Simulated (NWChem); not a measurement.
# TPSSh/def2-QZVP (core potential) run of HI (SMILES I)

Wanted: a structure relaxation of HI. 

The calculation is run with NWChem 7.3.0.

2 further runs of the same task are left out: 2 set aside as unsound or not needed.

### 1 The structure to begin with

HI has 2 atoms, charge 0, and is taken as a singlet. As SMILES, `I`. The coordinates come from a PBE0-D4/def2-TZVP relaxation. The run starts from this shape.

Bond lengths: I1–H2 1.610 Å.

### 2 A geometry optimisation at TPSSh/def2-QZVP (core potential)

The input, hi.nw:

```
start hi
memory total 2200 mb
charge 0

geometry
I     -0.683900     0.245800    -0.346200
H      0.683900    -0.245800     0.346200
end

basis spherical bse
I library def2-QZVP
H library def2-QZVP
end

ecp bse
I library def2-QZVP
end

dft
xc xctpssh
grid fine
convergence energy 1e-08
maxiter 100
mulliken
print low
end

driver
tight
maxiter 40
end

task dft optimize
```

The run is started by

```bash
$ nwchem hi.nw > hi.out
```

**Question.** What will come out? Wanted: total energy at the end; bond length.

Computed results:

At TPSSh/def2-QZVP (core potential):

| quantity | value |
| --- | --- |
| total energy at the end | -298.21952 Eh |
| bond length | 1.611 Å |

What this shows: At the final geometry: Bond lengths: I1–H2 1.611 Å. The optimisation took 4 steps and changed the energy by -0.000 eV. Experiment gives 1.609 Å for the bond length (Huber and Herzberg, Constants of Diatomic Molecules), so the computed value is 0.002 Å (0.1 %) too high.

**Sources of the measured values.**

Huber and Herzberg, Constants of Diatomic Molecules quotes, for the gas: bond length 1.60916 Å.

The NWChem run behind this (2 atoms in its input) needed 2.7 min on one thread of Intel Xeon Platinum 8488C (Sapphire Rapids). The host was shared, so the time is rough.
